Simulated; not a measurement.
# EuNiGe3: the cost of one run

Method: DFT PBE+U (U_eff = 6 eV on Eu 4f), scalar-relativistic, plane waves, PAW.

### Step 1. The structure to begin with

Symmetry: I4mm, No. 107, tetragonal system. Conventional cell: a = 4.378 Å, b = 4.378 Å, c = 10.014 Å, α = 90.00°, β = 90.00°, γ = 90.00°. Eu (site symmetry 4mm) has 12 Ge at 3.21 to 3.33 Å and 5 Ni at 3.45 to 3.48 Å as nearest neighbours. Around Ni (site symmetry 4mm) lie 5 Ge at 2.37 to 2.40 Å. Ge (site symmetry 2mm) is surrounded by 2 Ni at 2.40 Å and 2 Ge at 2.74 Å. 

Structure file:

```cif
data_structure
_symmetry_space_group_name_H-M 'P 1'
_symmetry_Int_Tables_number 1
_cell_length_a 5.8867
_cell_length_b 5.8867
_cell_length_c 5.8867
_cell_angle_alpha 136.337
_cell_angle_beta 136.337
_cell_angle_gamma 63.460
_cell_volume 95.98
loop_
_atom_site_label
_atom_site_type_symbol
_atom_site_fract_x
_atom_site_fract_y
_atom_site_fract_z
_atom_site_occupancy
Eu1 Eu 0.99919 0.99919 0.00000 1
Ni1 Ni 0.34694 0.34694 0.00000 1
Ge1 Ge 0.24809 0.74809 0.50000 1
Ge2 Ge 0.74809 0.24809 0.50000 1
Ge3 Ge 0.58319 0.58319 0.00000 1
```

An earlier run at PBE+U (U_eff = 6 eV on Eu 4f) left this cell at 19.195 Å³/atom and 0.00 GPa (6×6×6 mesh).

### Step 2. Coarse mesh, to find the state of the open shells

The input, input.yaml:

```yaml
crystal:
  lattice:
    - [-2.1891316599, 2.1891316599, 5.0068167068]
    - [2.1891316599, -2.1891316599, 5.0068167068]
    - [2.1891316599, 2.1891316599, -5.0068167068]
  atoms:
    - { symbol: Eu, position: [-0.0008071118, -0.0008071118, 0.0], spin: 7.0 }
    - { symbol: Ni, position: [0.3469439666, 0.3469439666, 0.0], spin: -0.8 }
    - { symbol: Ge, position: [0.2480872558, 0.7480872558, 0.5] }
    - { symbol: Ge, position: [0.7480872558, 0.2480872558, 0.5] }
    - { symbol: Ge, position: [0.5831896333, 0.5831896333, 0.0] }
basis:
  ecutwfc: 300
  ecutrho_ratio: 4
kpoints:
  mp_grid: { grid: [5, 5, 5] }
hamiltonian:
  xc: pbe
  hubbard: { sites: [{ species: Eu, l: f, u_eff: 6.0 }] }
scf:
  occupations: { method: gaussian, width: 0.05 }
output:
  forces: true
  stress: true
  eigenvalues: true
  populations: true
  hubbard: { sites: [{ species: Eu, l: f }] }
magnetization:
  spin_polarized: true
```

Run with:

```console
$ dft run input.yaml --threads 4 --pin off --max-ram 10240MiB --backend cpu --events-out ev --progress --plain --runs-dir out
```

**Question.** How long does this run take on 4 threads of AMD EPYC 9R45 (Zen 5), shared host, and how much memory does it need?

About 5.4 s, with a peak of 0.61 GiB.
